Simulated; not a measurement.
# SrTiO3: S on a O site, part 3 of 4

What does S on a O site do to the electrons of SrTiO3 (I4/mcm host)? The defect is relaxed in a supercell and its densities are compared with the perfect crystal's.

DFT PBE, scalar-relativistic, plane waves, PAW.

### 4 The neutral defect

File input.yaml:

```yaml
crystal:
  lattice:
    - [5.511, -5.511, 0.0]
    - [5.511, 5.511, 0.0]
    - [0.0, 0.0, 7.796]
  atoms:
    - { symbol: Sr, position: [0.2548611711, 0.2535331697, 0.7486688188] }
    - { symbol: Sr, position: [0.2717925543, 0.7298434315, 0.2491474185], spin: 0.2 }
    - { symbol: Sr, position: [0.7525362689, 0.2423942052, 0.248574659], spin: 0.2 }
    - { symbol: Sr, position: [0.7398271365, 0.7391057256, 0.7491666297] }
    - { symbol: Sr, position: [0.7367584267, 0.2570894015, 0.7481843996] }
    - { symbol: Sr, position: [0.7385773066, 0.7351549603, 0.2484502479], spin: 0.2 }
    - { symbol: Sr, position: [0.2541649707, 0.248031557, 0.2484304109], spin: 0.2 }
    - { symbol: Sr, position: [0.263826754, 0.7375659928, 0.7495058443] }
    - { symbol: Ti, position: [0.009070838, -0.0102663658, -0.0314178933], spin: 0.2 }
    - { symbol: Ti, position: [0.0022754559, 0.4929288092, 0.4956991984] }
    - { symbol: Ti, position: [0.5073276601, -0.0068519951, 0.499768788] }
    - { symbol: Ti, position: [0.502022735, 0.4909233443, -0.0014782854] }
    - { symbol: Ti, position: [0.5074447057, -0.0069219175, -0.0047705007] }
    - { symbol: Ti, position: [0.5020597141, 0.4908300668, 0.497371221] }
    - { symbol: Ti, position: [0.0095096288, -0.0107303004, 0.5320138291], spin: 0.2 }
    - { symbol: Ti, position: [0.0021918966, 0.491402334, -0.0043236494] }
    - { symbol: S, position: [0.0110659459, -0.0348552616, 0.2506853113], spin: 0.2 }
    - { symbol: O, position: [0.0017918871, 0.4690534661, 0.7515737184] }
    - { symbol: O, position: [0.51207394, -0.0144520958, 0.7505582349] }
    - { symbol: O, position: [0.5031757876, 0.4854886877, 0.2507849002] }
    - { symbol: O, position: [0.4804957505, 0.010926357, 0.2508803832] }
    - { symbol: O, position: [0.4988597155, 0.5094580706, 0.7509995818] }
    - { symbol: O, position: [-0.0217040707, 0.0739222077, 0.7503865974] }
    - { symbol: O, position: [-0.001647848, 0.544903366, 0.251976529] }
    - { symbol: O, position: [0.7486345062, 0.5027398109, 0.0006719157] }
    - { symbol: O, position: [0.7453624263, 1.0077990173, 0.5004319388], spin: 0.2 }
    - { symbol: O, position: [0.2512399124, 0.5087125535, 0.4985195021] }
    - { symbol: O, position: [0.2483872328, 1.0028907289, -0.0343638096], spin: 0.2 }
    - { symbol: O, position: [0.0033167173, 0.2604374922, 0.0323801179], spin: 0.2 }
    - { symbol: O, position: [-0.0039011365, 0.7564194033, 0.5586742655], spin: 0.2 }
    - { symbol: O, position: [0.4942504861, 0.2515106467, 0.5121399622] }
    - { symbol: O, position: [0.5007478097, 0.7497615655, 0.0132102147] }
    - { symbol: O, position: [0.7456017736, 0.0075548759, 0.00098976], spin: 0.2 }
    - { symbol: O, position: [0.7485196705, 0.5028400944, 0.5025188611] }
    - { symbol: O, position: [0.2487087062, 0.0020913953, 0.5360044639], spin: 0.2 }
    - { symbol: O, position: [0.2510889982, 0.5080503497, 0.0045072773] }
    - { symbol: O, position: [0.494742106, 0.2513769403, -0.0104775999] }
    - { symbol: O, position: [0.5009980479, 0.7496975849, 0.4879556794] }
    - { symbol: O, position: [1.0037343023, 0.2608865947, 0.469290271], spin: 0.2 }
    - { symbol: O, position: [0.9958982086, 0.7567557296, -0.0569867359], spin: 0.2 }
magnetization:
  spin_polarized: true
basis:
  ecutwfc: 420
  fft_grid_basis: typed
kpoints:
  mp_grid: { grid: [2, 2, 2] }
hamiltonian:
  xc: pbe
  pseudopotentials: { kind: paw }
scf:
  occupations: { method: gaussian, width: 0.05 }
output:
  forces: true
  stress: false
  eigenvalues: true
  bader: true
  write_density: true
  volumetric_format: npy
  populations: true
```

Command:

```sh
dft run input.yaml --threads 4 --pin off --max-ram 10240MiB --backend cpu --events-out ev --progress --plain --runs-dir out
```

Output:

```text
Warning: RAYON_NUM_THREADS=4 ignored (pool sized by the plan → 4); use --threads N
[... 11 set-up lines as earlier in the session ...]
Crystal: 40 atoms, lattice volume = 473.547 Å³
Basis set: ecut = 420 eV, 9171 PW (Γ), exchange–correlation on 108×108×108 points (8 copies of the dense FFT grid, shifted against one another)
Bands: 202, of which v1, the nominal top of the filled ones, is band 160 counted from 1 (159 counted from 0)
[... 2 set-up lines as earlier in the session ...]
Magnetic group: BNS 1.1 (UNI 1), of the structure as read, at distance tolerance 7.8e-5 Å
k-points: 8
[... 9 set-up lines as earlier in the session ...]
Initial density: superposition of atomic densities (chi_scale 0.1, normalization cell, long waves kept (reshape's long-wave potential 0.15 eV rms))
Starting moments: Σ|m| = 3 μB on 15 of 40 sites
[... 2 set-up lines as earlier in the session ...]
SCF iter   1: F=—  HF=-62354.192740 eV  |F-HF|=—  |Δ(HF+E_count)|=         —  Δρ=3.23e-2 (↑3.23e-2 ↓2.90e-2)  dr2=1.76e1  dr2_m=3.19e-1  M=0.000 μB ∫|m|=0.301 μB  β_m=0.30  ethr=3.10e-3  ⟨swp⟩=7.3  Hψ=15553  notcnv=0  defer=82
Mixer restart at iter 1: flushing history
preconditioner: auto → Resta (q_TF=auto, 2.556 Å⁻¹)  ε∞=5.3  [insulator: Δε(μ)=0.737 eV  Ē_g=12.794 eV  σ=0.050 eV  W_gap=1.00  n_scr=146 (ndim 8)  ℏωp=26.4 eV  f_vac=0.000  D(μ)=0.00/eV (n_scr^D=0)  ε∞_Penn≈5.3]
spin=Collinear: Resta preconditioning applied to the charge; magnetization (m = ρ↑ − ρ↓) channel mixes plain (no charge-response kernel on spin).
SCF iter   2: F=—  HF=-62355.647230 eV  |F-HF|=—  |Δ(HF+E_count)|=    1.45e0  Δρ=2.02e-2 (↑1.90e-2 ↓2.02e-2)  dr2=7.66e0  dr2_m=1.67e-1  M=0.000 μB ∫|m|=0.224 μB  β_m=0.52  ethr=3.10e-3  ⟨swp⟩=2.0  Hψ=4362  notcnv=0  defer=578
SCF iter   3: F=—  HF=-62366.208679 eV  |F-HF|=—  |Δ(HF+E_count)|=    1.06e1  Δρ=8.08e-3 (↑7.26e-3 ↓8.08e-3)  dr2=1.19e0  dr2_m=1.56e-2  M=0.000 μB ∫|m|=0.090 μB  β_m=0.64  ethr=2.39e-3  ⟨swp⟩=2.9  Hψ=4960  notcnv=0  defer=578
SCF iter   4: F=—  HF=-62367.621666 eV  |F-HF|=—  |Δ(HF+E_count)|=    1.41e0  Δρ=3.52e-3 (↑3.52e-3 ↓3.46e-3)  dr2=1.99e-1  dr2_m=1.77e-4  M=0.000 μB ∫|m|=0.024 μB  β_m=0.73  ethr=3.71e-4  ⟨swp⟩=3.2  Hψ=5859  notcnv=0  defer=562
SCF iter   5: F=—  HF=-62367.658235 eV  |F-HF|=—  |Δ(HF+E_count)|=   3.66e-2  Δρ=2.40e-3 (↑2.40e-3 ↓2.38e-3)  dr2=1.10e-1  dr2_m=1.63e-5  M=0.000 μB ∫|m|=0.008 μB  β_m=0.66  ethr=6.22e-5  ⟨swp⟩=2.9  Hψ=5804  notcnv=0  defer=562
SCF iter   6: F=—  HF=-62367.649253 eV  |F-HF|=—  |Δ(HF+E_count)|=   8.98e-3  Δρ=5.64e-4 (↑5.64e-4 ↓5.53e-4)  dr2=5.02e-3  dr2_m=1.15e-6  M=0.000 μB ∫|m|=0.002 μB  β_m=0.70  ethr=3.42e-5  ⟨swp⟩=2.4  Hψ=5069  notcnv=0  defer=562
SCF iter   7: F=—  HF=-62367.651704 eV  |F-HF|=—  |Δ(HF+E_count)|=   2.45e-3  Δρ=2.61e-4 (↑2.61e-4 ↓2.58e-4)  dr2=1.11e-3  dr2_m=1.05e-7  M=0.000 μB ∫|m|=0.001 μB  β_m=0.72  ethr=1.57e-6  ⟨swp⟩=2.0  Hψ=5264  notcnv=0  defer=562
SCF iter   8: F=—  HF=-62367.652327 eV  |F-HF|=—  |Δ(HF+E_count)|=   6.23e-4  Δρ=1.08e-4 (↑1.08e-4 ↓1.07e-4)  dr2=2.10e-4  dr2_m=1.55e-8  M=0.000 μB ∫|m|=0.000 μB  β_m=0.71  ethr=3.47e-7  ⟨swp⟩=2.0  Hψ=5210  notcnv=0  defer=562
SCF iter   9: F=—  HF=-62367.652360 eV  |F-HF|=—  |Δ(HF+E_count)|=   3.39e-5  Δρ=4.28e-5 (↑4.24e-5 ↓4.28e-5)  dr2=3.57e-5  dr2_m=3.15e-8  M=0.000 μB ∫|m|=0.000 μB  β_m=0.70  ethr=6.56e-8  ⟨swp⟩=2.0  Hψ=5152  notcnv=0  defer=562
SCF iter  10: F=—  HF=-62367.650977 eV  |F-HF|=—  |Δ(HF+E_count)|=   1.38e-3  Δρ=2.30e-5 (↑2.30e-5 ↓2.21e-5)  dr2=7.51e-6  dr2_m=4.62e-9  M=0.000 μB ∫|m|=0.000 μB  β_m=0.77  ethr=1.12e-8  ⟨swp⟩=2.0  Hψ=5792  notcnv=0  defer=562
SCF iter  11: F=—  HF=-62367.650982 eV  |F-HF|=—  |Δ(HF+E_count)|=   5.06e-6  Δρ=1.21e-5 (↑1.17e-5 ↓1.21e-5)  dr2=2.39e-6  dr2_m=7.31e-10  M=0.000 μB ∫|m|=0.000 μB  β_m=0.72  ethr=2.35e-9  ⟨swp⟩=2.0  Hψ=5696  notcnv=0  defer=562
SCF iter  12: F=—  HF=-62367.650982 eV  |F-HF|=—  |Δ(HF+E_count)|=   3.23e-7  Δρ=4.48e-6 (↑4.47e-6 ↓4.48e-6)  dr2=3.71e-7  dr2_m=1.14e-10  M=0.000 μB ∫|m|=0.000 μB  β_m=0.70  ethr=7.48e-10  ⟨swp⟩=2.0  Hψ=5148  notcnv=0  defer=562
SCF iter  13: F=—  HF=-62367.650982 eV  |F-HF|=—  |Δ(HF+E_count)|=   6.22e-8  Δρ=2.00e-6 (↑2.00e-6 ↓1.96e-6)  dr2=7.64e-8  dr2_m=3.74e-11  M=0.000 μB ∫|m|=0.000 μB  β_m=0.71  ethr=1.16e-10  ⟨swp⟩=2.0  Hψ=5786  notcnv=0  defer=562
SCF iter  14: F=-62367.650982 eV  HF=-62367.650982 eV  |F-HF|=1.47e-8  |Δ(HF+E_count)|=   1.94e-8  Δρ=1.14e-6 (↑1.11e-6 ↓1.14e-6)  dr2=2.58e-8  dr2_m=7.84e-12  M=0.000 μB ∫|m|=0.000 μB  ethr=2.39e-11  ⟨swp⟩=12.1  Hψ=19024  notcnv=0
SCF 1 converged in 14 iterations: F = -62367.650982 eV  dr2 = 2.58e-8
WARN: the starting moments were not kept: the SCF closed with an absolute magnetisation of 5.5e-6 μB, where they sum to 3 μB in size (15 sites). That is at most 0.1 of that sum. Measured as dr2_m measures the in/out step, that magnetisation stands 2.0e-12 eV from none, at or under the dr2_threshold of 1.0e-7 eV: it is no larger than a step whose dr2_m would equal this threshold. The system may hold no moment; this SCF shows only that its start led to no more than that. To try another start: raise the starting moments (crystal.atoms[].spin, magnetization.per_species, magnetization.initial_magnetization, or on a non-collinear deck that types none of these the spinor_matrix: blocks that start its atoms; where the total moment is fixed, keep their sum and leave initial_magnetization as it is; typed ones take the place of any that the run laid by itself, positive ones on a crystal's lanthanoids without a Hubbard term where scf.initial_density.shell_occupations: [] is typed) or, if the notice of its spin-set hold's release reads "site moments contracting" or "site moments show no strong build", lengthen the hold (scf.mixing.spin_hold: { on: { confirm: 4 } }). Each may lead to a state that holds a moment. A second SCF, from the converged charge density, with the starting moments and any scf.initial_density.shell_occupations laid on it anew, would have followed, and was not run: the deck does not ask for one (magnetization.retry_lost_moments is false, the default). To let it run, set magnetization.retry_lost_moments: true and run the deck again, where that key's refused combinations let it; where memory then withholds it, that run's warning says so.
SCF converged after 14 iterations
Magnetization: 0.0000 μB (160.0000 up, 160.0000 down)
Absolute magnetization: 0.0000 μB (∫|ρ↑−ρ↓|, with the PAW one-centre terms)
Spin contamination: 0.0000 ħ² per cell (⟨S²⟩ above its minimum at these occupations)
Per-site moments (μB) at R_I (Å): [(1.0600302314445236e-8, 1.0590362267563895), (2.728108346705461e-9, 1.0590495903313009), (1.6867426857271046e-8, 1.0661873130638262), (1.1482849620442658e-8, 1.028186774795286), (4.526285402410965e-9, 0.9745774067290347), (5.29224082276482e-9, 1.0352376625551971), (1.1676644339205347e-8, 1.0538373565005792), (1.4737740044014885e-8, 1.0529810264634831), (1.2138236054763044e-7, 0.754692889660358), (1.0934670254763846e-7, 0.7508290764246469), (1.020841937205506e-7, 0.7667124546985096), (-1.3858303675373233e-8, 0.7710200471837542), (1.0159170546990487e-7, 0.7672913880332579), (-1.3858330493586396e-8, 0.7712645832218044), (1.2203627048940147e-7, 0.7547198226808541), (1.0118085889621272e-7, 0.7518636754897727), (-2.5899682857535678e-8, 0.9080425594559846), (-9.78439081637716e-10, 0.7882797902195003), (-1.1572163445947053e-9, 0.787339094780463), (3.4816079333146026e-8, 0.7931786442003218), (3.193373408213878e-8, 0.8070492971769799), (-3.2241361878844854e-9, 0.7982860454407253), (6.698375976746721e-8, 0.7585549730096509), (3.3564648361379126e-8, 0.8014883105619044), (1.670274590052038e-8, 0.7937753602227922), (-3.3010936475944286e-7, 0.7667124546985096), (1.6376877882037152e-8, 0.8020574925146619), (-2.971413811316104e-7, 0.770601741199904), (-3.225439226355398e-7, 0.7518636754897727), (-2.6814402674891774e-7, 0.7547198226808541), (1.2672758928794175e-8, 0.7712645832218044), (1.8433900917610885e-8, 0.7846713432959004), (-3.2520349202569103e-7, 0.7672913880332579), (1.4723928555904896e-8, 0.7934604775058935), (-2.943048214524333e-7, 0.7702153619500385), (1.7540050690818356e-8, 0.8024734131042603), (1.47228481665266e-8, 0.7710200471837542), (1.639536553741895e-8, 0.7838577596082111), (-3.4308809488317934e-7, 0.7508290764246469), (-2.6918654265960927e-7, 0.754692889660358)]
Free energy (F): -62367.650982 eV
Harris-Foulkes:  -62367.650982 eV  (|F-HF|=1.47e-8)
Internal energy: -62367.650982 eV  (E = F + TS)
E sigma→0 (E₀):  -62367.650982 eV
Fermi energy:    11.416212 eV
--- Per-component energies (eV) ---
  E_band       = -1523.450240
  E_kinetic    = 8355.352423
  E_local      = -18835.945771  (includes V_loc(G=0)·N_el)
  E_nonlocal   = 2772.169694
  E_hartree    = 6631.048466
  E_xc         = -4006.189238
  E_vxc        = -4586.295876  (∫ρ·V_xc dr)
  E_paw        = -34157.366302  (= ΣΔE_a)
  E_vpaw       = -2490.883969  (= ΣTr[D̂ρ^β])
  E_aug_tail   = 0.057283  (compensation charges beyond the density's cutoff)
  E_ewald      = -23126.777537
  E_smearing   = -0.000000  (= −TS)
  E_closure    = 0.000000  (closes the sum)
  Σ components = -62367.650982   (vs F -62367.650982, Δ=0.00e0)
--- Forces (eV/Å), atoms counted from 1 ---
  atom   1  Sr    -0.00624701    -0.00110359     0.00117293
  atom   2  Sr     0.00016897     0.00601632     0.00155029
  atom   3  Sr     0.00431533     0.00230376     0.00071710
  atom   4  Sr     0.00221315    -0.00540827    -0.00197387
  atom   5  Sr    -0.00009169    -0.00018840     0.00043758
  atom   6  Sr    -0.00827372     0.00180834     0.00498269
  atom   7  Sr    -0.00003407     0.00271633    -0.00269240
  atom   8  Sr     0.00258312     0.00191032    -0.00097581
  atom   9  Ti     0.00296387     0.00809750     0.00606468
  atom  10  Ti     0.00093446    -0.00135545    -0.00248205
  atom  11  Ti     0.00073769    -0.00352739     0.00146778
  atom  12  Ti     0.00231487     0.00208913    -0.00057598
  atom  13  Ti     0.00301047    -0.00339400    -0.00198264
  atom  14  Ti     0.00445212    -0.00165421    -0.00201539
  atom  15  Ti    -0.00117348     0.01098060     0.00124088
  atom  16  Ti    -0.00515654    -0.00149274    -0.00297737
  atom  17  S      0.00336167     0.00181077    -0.01370962
  atom  18  O     -0.00252950    -0.00129704     0.00129776
  atom  19  O     -0.00161058     0.00563293    -0.00031532
  atom  20  O      0.00003003     0.00061452     0.00138374
  atom  21  O      0.00194776    -0.00336891    -0.00007614
  atom  22  O      0.00020642    -0.00093627    -0.00017251
  atom  23  O      0.01063007     0.00330776    -0.00147235
  atom  24  O     -0.00340583    -0.00289287    -0.00097220
  atom  25  O      0.00044096     0.00249284    -0.00038568
  atom  26  O     -0.00292831     0.00597418     0.00279006
  atom  27  O      0.00165285     0.00141725     0.00015877
  atom  28  O      0.00092024    -0.00413572    -0.00217146
  atom  29  O     -0.00194250     0.00267768    -0.00016261
  atom  30  O     -0.00632260    -0.00740949     0.00721206
  atom  31  O     -0.00403019    -0.00256745     0.00334143
  atom  32  O     -0.00032251    -0.00282726     0.00468580
  atom  33  O      0.00230203    -0.00102463    -0.00066351
  atom  34  O      0.00198257     0.00248096    -0.00107695
  atom  35  O      0.00256385    -0.00539265     0.00011509
  atom  36  O      0.00066839    -0.00049554    -0.00142382
  atom  37  O     -0.00111941    -0.00443971    -0.00060696
  atom  38  O      0.00153306    -0.00008491    -0.00070373
  atom  39  O     -0.00321295    -0.00320122     0.00335601
  atom  40  O     -0.00352716    -0.00415287    -0.00239849
  max |Σ_I F_I| component: 1.94e-5 eV/Å
--- Band table (eV; the first three rows and the last of 16) ---
  k-point 0 ↑: bands = ["-46.1893", "-46.1826", "-46.0409", "-46.0367", "-45.9682", "-45.9661", "-45.7516", "-45.7462", "-22.5740", "-22.5472", "-22.5244", "-22.5230", "-22.4988", "-22.4773", "-22.3988", "-22.3771", "-22.3723", "-22.3634", "-22.3472", "-22.3323", "-22.3081", "-22.3017", "-22.3005", "-22.2944", "-22.2886", "-22.2702", "-22.2659", "-22.2234", "-22.2110", "-22.1844", "-22.1417", "-22.1322", "-22.1198", "-22.1038", "-22.0850", "-22.0800", "-22.0597", "-22.0420", "-22.0307", "-22.0011", "-7.6038", "-7.4352", "-7.3752", "-7.2508", "-6.8127", "-6.5979", "-6.5450", "-6.5135", "-6.4193", "-6.3822", "-6.3586", "-6.3488", "-6.3380", "-6.3167", "-6.2964", "-6.1870", "-6.1165", "-6.0642", "-5.8916", "-5.8879", "-5.8664", "-5.8221", "-5.7775", "-4.5240", "-4.4969", "-4.3614", "-4.2979", "-4.2471", "-4.2170", "-4.2088", "-4.1799", "-4.1735", "-4.1627", "-4.1425", "-4.1371", "-4.1104", "-4.0976", "-4.0556", "-4.0471", "-3.8404", "-3.8367", "-3.8179", "-3.7278", "-3.6963", "-3.5774", "-3.5709", "-3.5078", "-0.4344", "5.5197", "5.5388", "5.5778", "5.6430", "5.6851", "5.7025", "5.7847", "5.8531", "5.8757", "5.9933", "6.0478", "6.1820", "6.1851", "6.2534", "6.3968", "6.4978", "6.5607", "6.6096", "7.0609", "7.2130", "7.2434", "7.2959", "7.3276", "7.3471", "7.3602", "7.3699", "7.3876", "7.3982", "7.4298", "7.4791", "7.4907", "7.5223", "7.5502", "7.6417", "7.7151", "7.7909", "7.8590", "7.9154", "7.9268", "8.0020", "8.0332", "8.0861", "8.1785", "8.2429", "8.2602", "8.5640", "8.6020", "8.6249", "8.6736", "8.6795", "8.7378", "8.7725", "8.8469", "8.9419", "8.9815", "9.0091", "9.0938", "9.2760", "9.3994", "9.4048", "9.4584", "9.4896", "9.5750", "9.6190", "9.7308", "9.9043", "9.9517", "10.0264", "10.0583", "10.0770", "10.3954", "10.6038", "12.2268", "12.2633", "12.5397", "12.5872", "12.6920", "13.1959", "13.9239", "13.9432", "13.9847", "13.9950", "14.0143", "14.0736", "14.1083", "14.1606", "14.2126", "14.2285", "14.2391", "14.3148", "14.3424", "14.4865", "14.5656", "14.6540", "14.7418", "14.7548", "14.8089", "14.8099", "14.9832", "15.0127", "15.3129", "15.6140", "15.6331", "15.7412", "15.9298", "16.0708", "16.6866", "16.7508", "16.8432", "16.9221", "17.1488", "17.3097", "17.5361", "17.6301"]
[... 3 lines left out ...]
--- Löwdin populations: 40 sites ---
  site symbol       q [e]    m [muB]
     0     Sr      8.2635     0.0000
     1     Sr      8.2760     0.0000
     2     Sr      8.2722     0.0000
     3     Sr      8.2647     0.0000
     4     Sr      8.2625     0.0000
     5     Sr      8.2746     0.0000
     6     Sr      8.2725     0.0000
     7     Sr      8.2662     0.0000
     8     Ti     10.9298     0.0000
     9     Ti     10.8074     0.0000
    10     Ti     10.8141     0.0000
    11     Ti     10.8299    -0.0000
    12     Ti     10.8153     0.0000
    13     Ti     10.8300    -0.0000
    14     Ti     10.9323     0.0000
    15     Ti     10.8082     0.0000
    16      S      6.6788    -0.0000
    17      O      6.8576    -0.0000
    18      O      6.8452    -0.0000
    19      O      6.8827     0.0000
    20      O      6.9059     0.0000
    21      O      6.9040    -0.0000
    22      O      6.7727     0.0000
    23      O      6.9019     0.0000
    24      O      6.8762     0.0000
    25      O      6.8487    -0.0000
    26      O      6.8814     0.0000
    27      O      6.8463    -0.0000
    28      O      6.8430    -0.0000
    29      O      6.8379    -0.0000
    30      O      6.8585     0.0000
    31      O      6.8930     0.0000
    32      O      6.8503    -0.0000
    33      O      6.8766     0.0000
    34      O      6.8461    -0.0000
    35      O      6.8829     0.0000
    36      O      6.8558     0.0000
    37      O      6.8896     0.0000
    38      O      6.8383    -0.0000
    39      O      6.8376    -0.0000
  spilling = 0.008030 (of n_electrons = 320.000000)
--- Bader charges: 40 sites ---
  site symbol  charge [e]  shift [e]    m [muB]
     0     Sr      1.5766     0.0000     0.0000
     1     Sr      1.5494     0.0001     0.0000
     2     Sr      1.5754     0.0000     0.0000
     3     Sr      1.5720     0.0001     0.0000
     4     Sr      1.5788     0.0001     0.0000
     5     Sr      1.5566     0.0001     0.0000
     6     Sr      1.5707     0.0000     0.0000
     7     Sr      1.5695     0.0000     0.0000
     8     Ti      2.1284     0.0054     0.0000
     9     Ti      2.2188     0.0047     0.0000
    10     Ti      2.2263     0.0045     0.0000
    11     Ti      2.2229     0.0046     0.0000
    12     Ti      2.2258     0.0046     0.0000
    13     Ti      2.2228     0.0046     0.0000
    14     Ti      2.1260     0.0053     0.0000
    15     Ti      2.2183     0.0048     0.0000
    16      S     -1.1042     0.0001     0.0000
    17      O     -1.2549     0.0014     0.0000
    18      O     -1.2531     0.0016     0.0000
    19      O     -1.2835     0.0015     0.0000
    20      O     -1.2954     0.0010     0.0000
    21      O     -1.2923     0.0013     0.0000
    22      O     -1.2076     0.0033     0.0000
    23      O     -1.2827     0.0009     0.0000
    24      O     -1.2804     0.0014     0.0000
    25      O     -1.2509     0.0017     0.0000
    26      O     -1.2823     0.0013     0.0000
    27      O     -1.2504     0.0017     0.0000
    28      O     -1.2315     0.0022     0.0000
    29      O     -1.2353     0.0021     0.0000
    30      O     -1.2665     0.0017     0.0000
    31      O     -1.2861     0.0013     0.0000
    32      O     -1.2526     0.0017     0.0000
    33      O     -1.2804     0.0014     0.0000
    34      O     -1.2490     0.0017     0.0000
    35      O     -1.2831     0.0013     0.0000
    36      O     -1.2655     0.0018     0.0000
    37      O     -1.2846     0.0014     0.0000
    38      O     -1.2293     0.0023     0.0000
    39      O     -1.2366     0.0021     0.0000
  estimated error of the sums over rays = 5.8e-4 e
```

Run time: 4.6 min. Hardware: 4 threads of Arm Neoverse N1, shared host; peak memory 2.8 GiB.

Density of the defect cell less that of the perfect one in a lattice plane of the grid's cell (edges 7.79 and 7.80 Å, at 0.996 of the third edge), which holds Ti and S and O.

Values in e/Å³, 12 rows by 12 columns:
```
 4.01  0.31 -0.28 -1.00 -0.19  0.26  0.39 -0.05  0.56  5.19  1.32  1.43
-0.88  1.04  0.23 -0.02  0.03  0.47 -0.21 -0.23  0.09  0.45  0.19 -0.31
-5.66  5.71  0.84  0.04  0.15  2.75 -1.35 -0.99 -0.03  0.05 -0.02 -1.32
-0.89  1.00  0.23 -0.02  0.02  0.36 -0.40 -0.25  0.10  0.48  0.20 -0.31
 4.06  0.30 -0.28 -1.00 -0.19  0.05 -0.52 -0.12  0.59  5.34  1.34  1.49
-1.24 -1.49 -0.78 -1.58  0.33  0.78 -0.06 -0.72 -0.95 -4.15 -0.58  0.25
-1.98 -0.22  0.12  2.54  0.77  0.23  0.44 -0.03 -0.36 -1.25 -0.31 -0.08
-0.49 -0.10  0.03  0.14  0.04 -0.29 -0.47  0.74  0.07 -0.03  0.17  0.54
-7.03 -0.83  0.01  0.01 -0.05 -1.15 -2.71  4.20  0.29  0.05  0.39 -0.50
-0.50 -0.11  0.03  0.16  0.05 -0.31 -0.64  0.57  0.06 -0.03  0.17  0.52
-1.97 -0.22  0.15  2.76  0.79  0.08 -0.51 -0.13 -0.37 -1.26 -0.31 -0.08
-1.17 -1.45 -0.75 -1.60  0.29  0.99 -0.08 -0.87 -0.96 -4.09 -0.56  0.23
```
Columns run along the first of these edges and rows up along the second, over one cell in 12 and 12 even steps from the bottom left corner. Atoms in the plane (fractional): Ti at (0.99, 0.97), Ti at (0.49, 0.50), Ti at (0.99, 0.53), Ti at (0.49, 1.00), S at (0.97, 0.25), O at (0.47, 0.75), O at (0.07, 0.75), O at (0.54, 0.25), O at (0.26, 0.03), O at (0.76, 0.56), O at (0.26, 0.47), O at (0.76, 0.94).

(Continued in part 4 of 4.)
